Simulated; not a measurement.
# C6H16F2N2Zr: single points with varied inputs

How do the results and run time of C6H16F2N2Zr respond when the settings are drawn wide?

Method: the settings change from run to run; program: unnamed code, Gaussian basis.

### 1 The relaxed structure

The geometry comes from an earlier relaxation with PBE0-D4 in a triple-zeta def2 set; it is a stationary point, not always the lowest conformer. Zr takes a core potential in def2 sets; no spin-orbit term is included.

SMILES `C[N](C)[Zr]([F])([F])[NH]C(C)(C)C`, 27 atoms, charge 0, spin multiplicity 1.

Atoms are counted from 1 here; the program's logs count them from 0.

Bond lengths: C1–N2 1.438 Å, C1–H12 1.100 Å, C1–H13 1.091 Å, C1–H14 1.100 Å, N2–C3 1.446 Å, N2–Zr4 2.022 Å, C3–H15 1.099 Å, C3–H16 1.099 Å, C3–H17 1.099 Å, Zr4–F5 1.924 Å, Zr4–F6 1.932 Å, Zr4–N7 2.026 Å, N7–C8 1.461 Å, N7–H18 1.016 Å, C8–C9 1.525 Å, C8–C10 1.527 Å, C8–C11 1.527 Å, C9–H19 1.094 Å and more. Angles: N2–C1–H12 111.5°, N2–C1–H13 110.4°, N2–C1–H14 111.6°, H12–C1–H13 107.8°, H12–C1–H14 107.2°, H13–C1–H14 108.1°, C1–N2–C3 112.9°, C1–N2–Zr4 133.7°, C3–N2–Zr4 113.3°, N2–C3–H15 111.8°, N2–C3–H16 111.9°, N2–C3–H17 111.3°, H15–C3–H16 108.1°, H15–C3–H17 106.6°, H16–C3–H17 106.9°, N2–Zr4–F5 108.1°, N2–Zr4–F6 107.3°, N2–Zr4–N7 107.2° and more.

### 2 SVWN5/def2-TZVPD

This run has relativity set to none.

The input, in.yaml:

```yaml
crystal:
  periodic: [false, false, false]
  atoms:
    - {symbol: C, position_ang: [0.027678, 1.589888, 2.160133]}
    - {symbol: N, position_ang: [0.259800, 2.139730, 0.851581]}
    - {symbol: C, position_ang: [0.053177, 3.569371, 0.796327]}
    - {symbol: Zr, position_ang: [0.814650, 1.341371, -0.920842]}
    - {symbol: F, position_ang: [2.546690, 2.043553, -1.376590]}
    - {symbol: F, position_ang: [-0.510310, 1.863563, -2.226544]}
    - {symbol: N, position_ang: [0.972281, -0.660937, -0.653674]}
    - {symbol: C, position_ang: [-0.058892, -1.695826, -0.623813]}
    - {symbol: C, position_ang: [-1.419818, -1.007468, -0.634789]}
    - {symbol: C, position_ang: [0.087016, -2.525782, 0.649516]}
    - {symbol: C, position_ang: [0.068939, -2.601338, -1.847132]}
    - {symbol: H, position_ang: [0.692106, 2.041370, 2.911211]}
    - {symbol: H, position_ang: [0.208841, 0.513814, 2.158804]}
    - {symbol: H, position_ang: [-1.006070, 1.762758, 2.495080]}
    - {symbol: H, position_ang: [-0.977826, 3.843772, 1.060565]}
    - {symbol: H, position_ang: [0.732615, 4.107413, 1.471980]}
    - {symbol: H, position_ang: [0.233651, 3.960088, -0.214591]}
    - {symbol: H, position_ang: [1.897084, -1.077257, -0.593934]}
    - {symbol: H, position_ang: [-1.561454, -0.419408, -1.546882]}
    - {symbol: H, position_ang: [-1.530558, -0.345697, 0.230739]}
    - {symbol: H, position_ang: [-2.226328, -1.741764, -0.592044]}
    - {symbol: H, position_ang: [-0.674017, -3.309031, 0.697488]}
    - {symbol: H, position_ang: [-0.012186, -1.893184, 1.534210]}
    - {symbol: H, position_ang: [1.067874, -3.008252, 0.685185]}
    - {symbol: H, position_ang: [-0.041036, -2.020180, -2.765225]}
    - {symbol: H, position_ang: [1.049295, -3.085329, -1.866888]}
    - {symbol: H, position_ang: [-0.693199, -3.385228, -1.839859]}
basis:
  gaussian: {orbitals: def2-TZVPD}
hamiltonian: {xc: {name: SVWN5}, pseudopotentials: {relativity: none}}
output: {forces: true}
```

Launch:

```sh
dft run in.yaml --threads 11 --pin off --events-out ev --progress --plain --max-ram 110592MiB --backend cuda --devices 0, --max-vram 75GiB
```

Standard output:

```text
Functional definition: SVWN5
  name "SVWN5"
  cite "Dirac, Proc. Camb. Phil. Soc. 26, 376 (1930) doi:10.1017/S0305004100016108"
  cite "Slater, Phys. Rev. 81, 385 (1951) doi:10.1103/PhysRev.81.385"
  cite "Vosko, Wilk & Nusair, Can. J. Phys. 58, 1200 (1980) doi:10.1139/p80-159"
  exchange = slater_x
  correlation = vwn5_c
2933 factors; their error is unknown
mean field evaluation 1: about -16022.9754 eV, gradient 1.5e2 eV
mean field evaluation 2: about -15734.4105 eV, gradient 3.7e2 eV
mean field evaluation 4: about -16063.1477 eV, gradient 5.0e1 eV
mean field evaluation 8: about -16068.3257 eV, gradient 9.0e-1 eV
mean field evaluation 16: about -16068.2523 eV, gradient 5.2e-2 eV
mean field -16068.25227266 eV, -590.4973795678 hartree, gradient 6.2e-6 eV, S^2 0.000000; 0 other end points of the search recorded, 0 dependent functions left out
the calculation of the forces begins
reference -16068.25235148 eV, -590.4973824644 hartree; 48, 48 occupied and 512, 512 virtual orbitals, 2933 factors
Total energy: -16068.25235148 eV, -590.4973824644 hartree
Atom 0 at     0.027678     1.589888     2.160133 Å, force     0.080337     0.251834    -0.579432 eV/Å
Atom 1 at     0.259800     2.139730     0.851581 Å, force    -0.068963     0.110052     0.238167 eV/Å
Atom 2 at     0.053177     3.569371     0.796327 Å, force     0.107581    -0.633476    -0.023649 eV/Å
Atom 3 at     0.814650     1.341371    -0.920842 Å, force    -0.029742     0.051733    -0.107038 eV/Å
Atom 4 at     2.546690     2.043553    -1.376590 Å, force    -0.115038    -0.036319     0.057152 eV/Å
Atom 5 at    -0.510310     1.863563    -2.226544 Å, force     0.032883    -0.043900     0.109853 eV/Å
Atom 6 at     0.972281    -0.660937    -0.653674 Å, force    -0.677235     0.012463     0.014087 eV/Å
Atom 7 at    -0.058892    -1.695826    -0.623813 Å, force    -0.034321     0.023690    -0.010387 eV/Å
Atom 8 at    -1.419818    -1.007468    -0.634789 Å, force     0.561748    -0.240533    -0.001509 eV/Å
Atom 9 at     0.087016    -2.525782     0.649516 Å, force    -0.042768     0.308613    -0.503174 eV/Å
Atom 10 at     0.068939    -2.601338    -1.847132 Å, force    -0.048807     0.332878     0.469096 eV/Å
Atom 11 at     0.692106     2.041370     2.911211 Å, force     0.196948     0.150904     0.212718 eV/Å
Atom 12 at     0.208841     0.513814     2.158804 Å, force     0.057541    -0.370045    -0.021072 eV/Å
Atom 13 at    -1.006070     1.762758     2.495080 Å, force    -0.306865     0.073715     0.090867 eV/Å
Atom 14 at    -0.977826     3.843772     1.060565 Å, force    -0.311875     0.061374     0.088734 eV/Å
Atom 15 at     0.732615     4.107413     1.471980 Å, force     0.208154     0.141279     0.213671 eV/Å
Atom 16 at     0.233651     3.960088    -0.214591 Å, force     0.055942     0.093749    -0.309297 eV/Å
Atom 17 at     1.897084    -1.077257    -0.593934 Å, force     0.490898    -0.218967     0.036711 eV/Å
Atom 18 at    -1.561454    -0.419408    -1.546882 Å, force     0.004853     0.211578    -0.311057 eV/Å
Atom 19 at    -1.530558    -0.345697     0.230739 Å, force     0.013190     0.217331     0.294621 eV/Å
Atom 20 at    -2.226328    -1.741764    -0.592044 Å, force    -0.224070    -0.238999     0.012237 eV/Å
Atom 21 at    -0.674017    -3.309031     0.697488 Å, force    -0.229716    -0.215832    -0.013503 eV/Å
Atom 22 at    -0.012186    -1.893184     1.534210 Å, force    -0.036019     0.234968     0.257418 eV/Å
Atom 23 at     1.067874    -3.008252     0.685185 Å, force     0.290305    -0.130070    -0.015685 eV/Å
Atom 24 at    -0.041036    -2.020180    -2.765225 Å, force    -0.036363     0.197109    -0.248182 eV/Å
Atom 25 at     1.049295    -3.085329    -1.866888 Å, force     0.288469    -0.130391     0.019896 eV/Å
Atom 26 at    -0.693199    -3.385228    -1.839859 Å, force    -0.227065    -0.214739     0.028755 eV/Å
Dipole moment:    -0.172695    -0.427807     0.460180 e Å
```

Run time: 2.4 s. Hardware: 1 × H100 with 11 threads of AMD EPYC 7R13, shared host.

Largest force 0.677 eV/Å, dipole 3.13 D.

### 3 CCSD/def2-TZVPD

This run has high accuracy.

in.yaml, as its differences from that of step 2:

```diff
@@ -32,3 +32,4 @@
   gaussian: {orbitals: def2-TZVPD}
-hamiltonian: {xc: {name: SVWN5}, pseudopotentials: {relativity: none}}
-output: {forces: true}
+hamiltonian: {xc: {name: HF}}
+correlation: {method: ccsd}
+accuracy: high
```

Launched as before.

Standard output:

```text
Functional definition: HF
  name "HF"
  cite "Fock, Z. Phys. 61, 126 (1930) doi:10.1007/BF01340294"
  parent pbe
  exchange = exact_x
  correlation = 0
9382 factors; integrals over basis functions are off by at most 6.7e-8 eV
mean field evaluation 1: about -16077.2822 eV, gradient 7.5e1 eV
mean field evaluation 2: about -16077.4879 eV, gradient 7.5e1 eV
mean field evaluation 4: about -16089.5070 eV, gradient 7.5e0 eV
mean field evaluation 8: about -16089.6930 eV, gradient 4.2e-1 eV
mean field evaluation 16: about -16089.6937 eV, gradient 1.2e-8 eV
mean field -16089.69366188 eV, -591.2853360881 hartree, gradient 1.1e-8 eV, S^2 0.000000; 0 other end points of the search recorded, 0 dependent functions left out
10 core orbitals not correlated: weight in the atoms' cores, before any rotation towards them, 1.000 or more for the frozen orbitals, at most 0.000 for the correlated occupied ones
reference -16089.69366188 eV, -591.2853360881 hartree; 38, 38 occupied and 512, 512 virtual orbitals, 9382 factors
second order -62.37109330 eV of doubles, -0.00000000 eV of singles
cycle   1  -62.28665765 eV  change    8.4e-2 eV  update   2.0e-1
cycle   2  -63.72244076 eV  change    -1.4e0 eV  update   7.6e-2
cycle   3  -64.17339750 eV  change   -4.5e-1 eV  update   3.6e-2
cycle   4  -64.16966836 eV  change    3.7e-3 eV  update   1.0e-2
cycle   5  -64.15631452 eV  change    1.3e-2 eV  update   4.5e-3
cycle   6  -64.15872830 eV  change   -2.4e-3 eV  update   1.8e-3
cycle   7  -64.15861859 eV  change    1.1e-4 eV  update   6.7e-4
cycle   8  -64.15819203 eV  change    4.3e-4 eV  update   3.0e-4
cycle   9  -64.15836292 eV  change   -1.7e-4 eV  update   9.8e-5
cycle  10  -64.15845985 eV  change   -9.7e-5 eV  update   4.6e-5
cycle  11  -64.15836564 eV  change    9.4e-5 eV  update   1.7e-5
cycle  12  -64.15838155 eV  change   -1.6e-5 eV  update   1.0e-5
cycle  13  -64.15838935 eV  change   -7.8e-6 eV  update   4.0e-6
cycle  14  -64.15838998 eV  change   -6.3e-7 eV  update   1.8e-6
cycle  15  -64.15839440 eV  change   -4.4e-6 eV  update   8.5e-7
cycle  16  -64.15839512 eV  change   -7.1e-7 eV  update   3.6e-7
cycle  17  -64.15839457 eV  change    5.4e-7 eV  update   1.6e-7
cycle  18  -64.15839657 eV  change   -2.0e-6 eV  update   3.2e-7
cycle  19  -64.15839738 eV  change   -8.1e-7 eV  update   1.3e-7
cycle  20  -64.15839782 eV  change   -4.4e-7 eV  update   5.8e-8
cycle  21  -64.15839796 eV  change   -1.4e-7 eV  update   2.3e-8
cycle  22  -64.15839797 eV  change  -5.2e-10 eV  update   9.9e-9
cycle  23  -64.15839795 eV  change    1.4e-8 eV  update   4.5e-9
cycle  24  -64.15839795 eV  change    2.3e-9 eV  update   2.1e-9
Total energy: -16153.85205983 eV, -593.6431137247 hartree
```

It took 2.7 min on 1 × H100 with 11 threads of AMD EPYC 7R13, shared host; peak host memory 9.9 GiB.

T1 0.014.

### 4 rPW86-PBE/def2-TZVP

This run has charge -1, multiplicity 2, restricted open-shell orbitals.

in.yaml, as its differences from that of step 3:

```diff
@@ -31,5 +31,6 @@
 basis:
-  gaussian: {orbitals: def2-TZVPD}
-hamiltonian: {xc: {name: HF}}
-correlation: {method: ccsd}
-accuracy: high
+  gaussian: {orbitals: def2-TZVP}
+total_charge: -1
+magnetization: {spin_polarized: false, initial_magnetization: 1}
+hamiltonian: {xc: {name: rPW86-PBE}}
+output: {forces: true}
```

Launched as before.

Standard output:

```text
Functional definition: rPW86-PBE
  name "rPW86-PBE"
  cite "Murray, Lee & Langreth, J. Chem. Theory Comput. 5, 2754 (2009) doi:10.1021/ct900365q"
  cite "Perdew, Burke & Ernzerhof, Phys. Rev. Lett. 77, 3865 (1996) doi:10.1103/PhysRevLett.77.3865"
  parent pbe
  exchange = rpw86_x
  correlation = pbe_c
2727 factors; their error is unknown
mean field evaluation 1: about -16186.2072 eV, gradient 1.3e2 eV
mean field evaluation 2: about -15962.4323 eV, gradient 2.9e2 eV
mean field evaluation 4: about -16218.9487 eV, gradient 4.2e1 eV
mean field evaluation 8: about -16222.5408 eV, gradient 3.1e0 eV
mean field evaluation 16: about -16222.4985 eV, gradient 7.9e-1 eV
mean field evaluation 32: about -16186.0919 eV, gradient 1.3e2 eV
mean field evaluation 64: about -16221.6311 eV, gradient 4.4e0 eV
mean field evaluation 96: about -16222.2217 eV, gradient 3.1e0 eV
mean field -16222.49934846 eV, -596.1658550508 hartree, gradient 1.0e-5 eV, S^2 0.750000; 10 other end points of the search recorded, 0 dependent functions left out
the calculation of the forces begins
reference -16222.49955456 eV, -596.1658626249 hartree; 49, 48 occupied and 397, 398 virtual orbitals, 2727 factors
Total energy: -16222.49955456 eV, -596.1658626249 hartree
Atom 0 at     0.027678     1.589888     2.160133 Å, force    -0.031902    -0.037480     0.049484 eV/Å
Atom 1 at     0.259800     2.139730     0.851581 Å, force    -0.440796     0.352732     0.503679 eV/Å
Atom 2 at     0.053177     3.569371     0.796327 Å, force    -0.071903     0.096040     0.037463 eV/Å
Atom 3 at     0.814650     1.341371    -0.920842 Å, force     0.268750    -0.817506    -0.006549 eV/Å
Atom 4 at     2.546690     2.043553    -1.376590 Å, force     1.210963     0.317868    -0.312249 eV/Å
Atom 5 at    -0.510310     1.863563    -2.226544 Å, force    -0.929279     0.556392    -0.712877 eV/Å
Atom 6 at     0.972281    -0.660937    -0.653674 Å, force    -0.284609     0.116138    -0.064591 eV/Å
Atom 7 at    -0.058892    -1.695826    -0.623813 Å, force     0.099762     0.094525    -0.010268 eV/Å
Atom 8 at    -1.419818    -1.007468    -0.634789 Å, force    -0.305530     0.055222    -0.025718 eV/Å
Atom 9 at     0.087016    -2.525782     0.649516 Å, force    -0.014189    -0.213598     0.227627 eV/Å
Atom 10 at     0.068939    -2.601338    -1.847132 Å, force    -0.005624    -0.198711    -0.221949 eV/Å
Atom 11 at     0.692106     2.041370     2.911211 Å, force     0.230381     0.144072     0.273095 eV/Å
Atom 12 at     0.208841     0.513814     2.158804 Å, force     0.048884    -0.192484    -0.011774 eV/Å
Atom 13 at    -1.006070     1.762758     2.495080 Å, force    -0.262254     0.031448     0.124646 eV/Å
Atom 14 at    -0.977826     3.843772     1.060565 Å, force    -0.243667     0.123383     0.088486 eV/Å
Atom 15 at     0.732615     4.107413     1.471980 Å, force     0.151909     0.177825     0.181902 eV/Å
Atom 16 at     0.233651     3.960088    -0.214591 Å, force     0.068387     0.064906    -0.205798 eV/Å
Atom 17 at     1.897084    -1.077257    -0.593934 Å, force     0.721857    -0.309438     0.028276 eV/Å
Atom 18 at    -1.561454    -0.419408    -1.546882 Å, force     0.019433     0.103338    -0.081318 eV/Å
Atom 19 at    -1.530558    -0.345697     0.230739 Å, force    -0.007211     0.115553     0.078446 eV/Å
Atom 20 at    -2.226328    -1.741764    -0.592044 Å, force    -0.262910    -0.307410     0.025679 eV/Å
Atom 21 at    -0.674017    -3.309031     0.697488 Å, force    -0.205383    -0.203700     0.008758 eV/Å
Atom 22 at    -0.012186    -1.893184     1.534210 Å, force     0.005818     0.135311     0.172710 eV/Å
Atom 23 at     1.067874    -3.008252     0.685185 Å, force     0.230707    -0.057995     0.005439 eV/Å
Atom 24 at    -0.041036    -2.020180    -2.765225 Å, force     0.015951     0.139773    -0.168464 eV/Å
Atom 25 at     1.049295    -3.085329    -1.866888 Å, force     0.225447    -0.056626    -0.003558 eV/Å
Atom 26 at    -0.693199    -3.385228    -1.839859 Å, force    -0.232992    -0.229579     0.019424 eV/Å
Dipole moment:    -0.649577    -0.015456     0.434658 e Å
```

It took 8 s on 1 × H100 with 11 threads of AMD EPYC 7R13, shared host.

Largest force 1.297 eV/Å.

### 5 wB97M-V/x2c-TZVPPall

Set apart from the defaults: charge -1, multiplicity 2, the search for lower states set to off.

in.yaml, as its differences from that of step 4:

```diff
@@ -31,6 +31,6 @@
 basis:
-  gaussian: {orbitals: def2-TZVP}
+  gaussian: {orbitals: x2c-TZVPPall}
 total_charge: -1
-magnetization: {spin_polarized: false, initial_magnetization: 1}
-hamiltonian: {xc: {name: rPW86-PBE}}
-output: {forces: true}
+magnetization: {spin_polarized: true, initial_magnetization: 1}
+hamiltonian: {xc: {name: wB97M-V}}
+scf: {lower_state_search: off}
```

The command is unchanged.

Standard output:

```text
Functional definition: wB97M-V
  name "wB97M-V"
  cite "Mardirossian & Head-Gordon, J. Chem. Phys. 144, 214110 (2016) doi:10.1063/1.4952647"
  cite "Becke, J. Chem. Phys. 107, 8554 (1997) doi:10.1063/1.475007"
  cite "Vydrov & Van Voorhis, J. Chem. Phys. 133, 244103 (2010) doi:10.1063/1.3521275"
  # Of w^i u^j: cxij and so on, Table III.
  parameter omega = 0.3/bohr
  parameter cx = 0.15
  parameter cx01 = 1.007
  parameter cx10 = 0.259
  parameter css00 = 0.443
  parameter css04 = -1.437
  parameter css10 = -4.535
  parameter css20 = -3.390
  parameter css43 = 4.278
  parameter cos00 = 1.000
  parameter cos10 = 1.358
  parameter cos20 = 2.924
  parameter cos21 = -8.812
  parameter cos60 = -1.390
  parameter cos61 = 9.142
  parameter b = 6.0
  parameter c = 0.01
  gx(w, u) = 1 - cx + cx01*u + cx10*w
  gss(w, u) = css00 + css04*u^4 + css10*w + css20*w^2 + css43*w^4*u^3
  gos(w, u) = cos00 + cos10*w + (cos20 + cos21*u)*w^2 + (cos60 + cos61*u)*w^6
  exchange = spin_sum(e_x_unif_sr(omega)*gx(b97_w, b97_u_x)) + cx*exact_x_sr(omega) + exact_x_lr(omega)
  correlation = spin_sum(e_c_pw_mod_same_spin*gss(b97_w, b97_u_same))
      + integral(e_c_pw_mod_opposite_spin*gos(b97_w_opposite, b97_u_opposite)) + vv10(b, c)
these checks for a lower state are left out or cut short: stability, starts, cluster_reference, orbital_swaps, neighbouring_geometries, increment
3233 factors; their error is unknown
769 factors; integrals over basis functions are off by at most 1.2e-5 eV
mean field evaluation 1: about -112808.3108 eV, gradient 5.7e1 eV
mean field evaluation 2: about -112804.7665 eV, gradient 7.0e1 eV
mean field evaluation 4: about -112821.8550 eV, gradient 2.4e0 eV
mean field evaluation 8: about -112821.9628 eV, gradient 3.6e-1 eV
mean field evaluation 16: about -112822.0270 eV, gradient 1.6e0 eV
mean field -112822.16638316 eV, -4146.1381409700 hartree, gradient 4.1e-6 eV, S^2 0.752276; 0 other end points of the search recorded, 0 dependent functions left out
reference -112822.16647246 eV, -4146.1381442517 hartree; 63, 62 occupied and 550, 551 virtual orbitals, 3233 factors
Total energy: -112822.16647246 eV, -4146.1381442517 hartree
Relativity: scalar
Checks for a lower state left out: stability, starts, cluster_reference, orbital_swaps, neighbouring_geometries, increment
```

Run time: 6.5 s. Hardware: 1 × H100 with 11 threads of AMD EPYC 7R13, shared host.

⟨S²⟩ 0.752.

### 6 wB97X-V/def2-TZVP

This run has a grid of angular degree 23.

in.yaml, as its differences from that of step 5:

```diff
@@ -31,6 +31,3 @@
 basis:
-  gaussian: {orbitals: x2c-TZVPPall}
-total_charge: -1
-magnetization: {spin_polarized: true, initial_magnetization: 1}
-hamiltonian: {xc: {name: wB97M-V}}
-scf: {lower_state_search: off}
+  gaussian: {orbitals: def2-TZVP, final_grid: {core_spheres: 8, valence_spheres: 7, degree: 23}}
+hamiltonian: {xc: {name: wB97X-V}}
```

Same command.

Standard output:

```text
Functional definition: wB97X-V
  name "wB97X-V"
  cite "Mardirossian & Head-Gordon, Phys. Chem. Chem. Phys. 16, 9904 (2014) doi:10.1039/C3CP54374A"
  cite "Becke, J. Chem. Phys. 107, 8554 (1997) doi:10.1063/1.475007"
  cite "Vydrov & Van Voorhis, J. Chem. Phys. 133, 244103 (2010) doi:10.1063/1.3521275"
  parameter omega = 0.3/bohr
  parameter cx = 0.167
  parameter cx1 = 0.603
  parameter cx2 = 1.194
  parameter css0 = 0.556
  parameter css1 = -0.257
  parameter cos0 = 1.219
  parameter cos1 = -1.850
  parameter b = 6.0
  parameter c = 0.01
  exchange = spin_sum(e_x_unif_sr(omega)*poly(b97_u_x, 1 - cx, cx1, cx2)) + cx*exact_x_sr(omega) + exact_x_lr(omega)
  correlation = spin_sum(e_c_pw_same_spin*poly(b97_u_same, css0, css1))
      + integral(e_c_pw_opposite_spin*poly(b97_u_opposite, cos0, cos1)) + vv10(b, c)
2758 factors; their error is unknown
776 factors; integrals over basis functions are off by at most 7.5e-6 eV
mean field evaluation 1: about -16167.8347 eV, gradient 9.4e1 eV
mean field evaluation 2: about -16161.3917 eV, gradient 1.2e2 eV
mean field evaluation 4: about -16185.0712 eV, gradient 3.4e0 eV
mean field evaluation 8: about -16185.1194 eV, gradient 1.5e-1 eV
mean field evaluation 16: about -16185.0990 eV, gradient 6.7e-4 eV
mean field -16185.09903757 eV, -594.7914189767 hartree, gradient 2.7e-5 eV, S^2 0.000000; 0 other end points of the search recorded, 0 dependent functions left out
reference -16185.09903397 eV, -594.7914188441 hartree; 48, 48 occupied and 398, 398 virtual orbitals, 2758 factors
Total energy: -16185.09903397 eV, -594.7914188441 hartree
```

Run time: 2 s. Hardware: 1 × H100 with 11 threads of AMD EPYC 7R13, shared host.

### 7 B97/def2-TZVPP

in.yaml, as its differences from that of step 6:

```diff
@@ -31,3 +31,3 @@
 basis:
-  gaussian: {orbitals: def2-TZVP, final_grid: {core_spheres: 8, valence_spheres: 7, degree: 23}}
-hamiltonian: {xc: {name: wB97X-V}}
+  gaussian: {orbitals: def2-TZVPP}
+hamiltonian: {xc: {name: B97}}
```

The command is unchanged.

Standard output:

```text
Functional definition: B97
  name "B97"
  cite "Becke, J. Chem. Phys. 107, 8554 (1997) doi:10.1063/1.475007"
  parameter cx = 0.1943
  parameter cx0 = 0.8094
  parameter cx1 = 0.5073
  parameter cx2 = 0.7481
  parameter css0 = 0.1737
  parameter css1 = 2.3487
  parameter css2 = -2.4868
  parameter cos0 = 0.9454
  parameter cos1 = 0.7471
  parameter cos2 = -4.5961
  exchange = spin_sum(e_x_unif_s*poly(b97_u_x, cx0, cx1, cx2)) + cx*exact_x
  correlation = spin_sum(e_c_pw_same_spin*poly(b97_u_same, css0, css1, css2))
      + integral(e_c_pw_opposite_spin*poly(b97_u_opposite, cos0, cos1, cos2))
2992 factors; their error is unknown
mean field evaluation 1: about -16154.5812 eV, gradient 1.2e2 eV
mean field evaluation 2: about -16034.8901 eV, gradient 2.7e2 eV
mean field evaluation 4: about -16184.8827 eV, gradient 1.6e1 eV
mean field evaluation 8: about -16185.3893 eV, gradient 1.4e-1 eV
mean field evaluation 16: about -16185.3912 eV, gradient 1.1e-3 eV
mean field -16185.39119042 eV, -594.8021553958 hartree, gradient 2.8e-5 eV, S^2 0.000000; 0 other end points of the search recorded, 0 dependent functions left out
reference -16185.39124591 eV, -594.8021574350 hartree; 48, 48 occupied and 542, 542 virtual orbitals, 2992 factors
Total energy: -16185.39124591 eV, -594.8021574350 hartree
```

Run time: 2.6 s. Hardware: 1 × H100 with 11 threads of AMD EPYC 7R13, shared host.

(Continued in part 2 of 2.)
